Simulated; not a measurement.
# MnCrTe2, space group P-3m1: a projected density of states

Computed with an electronic-structure code, Python API.

Interactive session:
```pycon
>>> import warnings
>>> import dft as az
>>> import numpy as np
>>> FUNCTIONAL = "pbesol"
>>> CUTOFF_EV = 450
>>> KGRID = (6, 6, 4)
>>> FILLING = "fermi_dirac"
>>> WIDTH_EV = 0.1
>>> EXTRA_BANDS = 14
>>> system = (
...     az.Lattice.of([4.17529, 0.0, 0.0], [-2.08765, 3.61591, 0.0], [0.0, 0.0, 5.90038])
...     .atom("Mn", [0.0, 0.0, 0.0])
...     .atom("Cr", [0.0, 0.0, 0.5])
...     .atom("Te", [1 / 3, 2 / 3, 0.25542])
...     .atom("Te", [2 / 3, 1 / 3, 0.74458])
...     .moments(Mn=4, Cr=3)
... )
>>> [site.symbol for site in system.resolved().sites]
['Mn', 'Cr', 'Te', 'Te']
>>> setup = system.calculation()
>>> setup = setup.functional(FUNCTIONAL)
>>> setup = setup.basis(CUTOFF_EV)
>>> setup = setup.kpoints(*KGRID)
>>> setup = setup.occupations(FILLING, width=WIDTH_EV)
>>> setup = setup.spin("collinear")
>>> setup = setup.scf(extra_bands=EXTRA_BANDS)
>>> setup = setup.density_of_states(projected=True, energy_step=0.1)
>>> with warnings.catch_warnings(record=True) as caught:
...     warnings.simplefilter("always")
...     out = setup.run(threads=1, pin="off")
...
>>> print("warnings raised:", sorted(w.category.__name__ for w in caught) or "none")
warnings raised: ['RunWarning']
>>> data = out.report
>>> data["kpoints_frac"][:4]
[[0.0, 0.0, 0.0], [0.0, 0.0, 0.25], [0.0, 0.0, -0.5], [0.0, 0.16666666666666666, 0.0]]
>>> data["free_energy_ev"]
-21020.86826997974
>>> data["n_electrons"]
61.0
>>> dos = out.density_of_states()
>>> energy = np.asarray(dos.energies_ev) - dos.fermi_ev
>>> curves = {}
>>> for site in out.projected_density_of_states().sites:
...     for shell in site.shells:
...         weight = sum(np.sum(curve.g_bin_mean_per_ev, axis=0) for curve in shell.curves)
...         name = f"{site.species} {shell.label}"
...         curves[name] = curves.get(name, 0) + weight
...
>>> print("E-EF   " + " ".join(f"{name:>8s}" for name in curves))
E-EF      Mn 3S    Mn 4S    Mn 3P    Mn 3D    Cr 3S    Cr 4S    Cr 3P    Cr 3D    Te 5S    Te 5P    Te 4D
>>> for e in np.arange(-8, 4 + 0.1, 0.5):
...     print(f"{e:5.1f}  " + " ".join(f"{np.interp(e, energy, g):8.3f}" for g in curves.values()))
...
 -8.0     0.000    0.000    0.000    0.000    0.000    0.000    0.000    0.000    0.000    0.000    0.000
 -7.5     0.000    0.000    0.000    0.000    0.000    0.000    0.000    0.000    0.000    0.000    0.000
 -7.0     0.000    0.000    0.000    0.000    0.000    0.000    0.000    0.000    0.000    0.000    0.000
 -6.5     0.000    0.000    0.000    0.000    0.000    0.000    0.000    0.000    0.000    0.000    0.000
 -6.0     0.000    0.205    0.001    0.073    0.002    0.161    0.002    0.076    0.040    1.096    0.000
 -5.5     0.000    0.210    0.003    0.166    0.002    0.158    0.005    0.185    0.080    2.209    0.000
 -5.0     0.000    0.100    0.002    0.188    0.001    0.087    0.004    0.138    0.070    1.379    0.000
 -4.5     0.000    0.056    0.002    0.225    0.000    0.053    0.004    0.154    0.049    1.226    0.000
 -4.0     0.000    0.087    0.005    1.568    0.000    0.068    0.008    0.461    0.026    2.933    0.001
 -3.5     0.000    0.038    0.003    1.339    0.000    0.027    0.004    0.724    0.043    2.151    0.001
 -3.0     0.000    0.019    0.003    1.450    0.000    0.022    0.004    0.907    0.020    2.028    0.001
 -2.5     0.000    0.039    0.002    3.233    0.000    0.016    0.002    0.503    0.016    1.256    0.001
 -2.0     0.000    0.010    0.001    0.708    0.000    0.016    0.001    0.680    0.014    0.556    0.001
 -1.5     0.000    0.004    0.000    0.174    0.000    0.004    0.000    0.415    0.011    0.237    0.000
 -1.0     0.000    0.022    0.000    0.914    0.000    0.032    0.002    0.900    0.062    1.058    0.001
 -0.5     0.000    0.012    0.000    0.574    0.000    0.009    0.001    0.328    0.043    0.947    0.000
  0.0     0.000    0.025    0.001    1.063    0.000    0.025    0.001    1.376    0.084    0.827    0.001
  0.5     0.000    0.079    0.000    1.312    0.000    0.043    0.000    0.300    0.054    0.199    0.000
  1.0     0.000    0.109    0.001    5.371    0.000    0.054    0.001    1.457    0.068    0.514    0.001
  1.5     0.000    0.062    0.000    0.342    0.000    0.173    0.000    4.694    0.058    0.315    0.001
  2.0     0.000    0.148    0.000    1.423    0.000    0.052    0.001    1.310    0.121    0.794    0.001
  2.5     0.000    0.142    0.000    0.245    0.000    0.034    0.000    1.598    0.057    0.776    0.001
  3.0     0.000    0.088    0.000    0.047    0.000    0.080    0.000    0.149    0.018    0.114    0.000
  3.5     0.000    0.473    0.000    0.104    0.001    0.272    0.000    0.244    0.030    0.319    0.001
  4.0     0.000    0.403    0.000    0.103    0.001    0.321    0.000    0.128    0.062    0.401    0.000
```

Reading the output:
- Total energies depend on the potentials; only differences at equal settings carry meaning. A total without «per atom» is that of the whole cell that was run.
- The SCF didn't keep the moments it started from (some shrank, vanished or turned); what is printed is the state reached.
- The mesh is modest for a metal, so energies can be off by several to tens of meV an atom and pressures by half a GPa or more; differences at equal mesh fare better.
- Without a Hubbard U or exact exchange, semilocal functionals often make such 3d compounds metallic or too weakly gapped.
- This cell is a computed structure, which may not be the phase found in nature.
- Curves are summed over the cell's atoms. Only shells that the potentials hold have channels, so projections don't add up to the total, least of all where a shell is missing (p of most metals); heights and places of peaks move with the mesh.
- The computed bands are complete only to about 8.9 eV above the Fermi level; beyond that the density of states is undercounted.
- Run time: 33 s on 1 thread of Arm Neoverse V1, with other jobs on the host, peak memory 0.63 GiB.
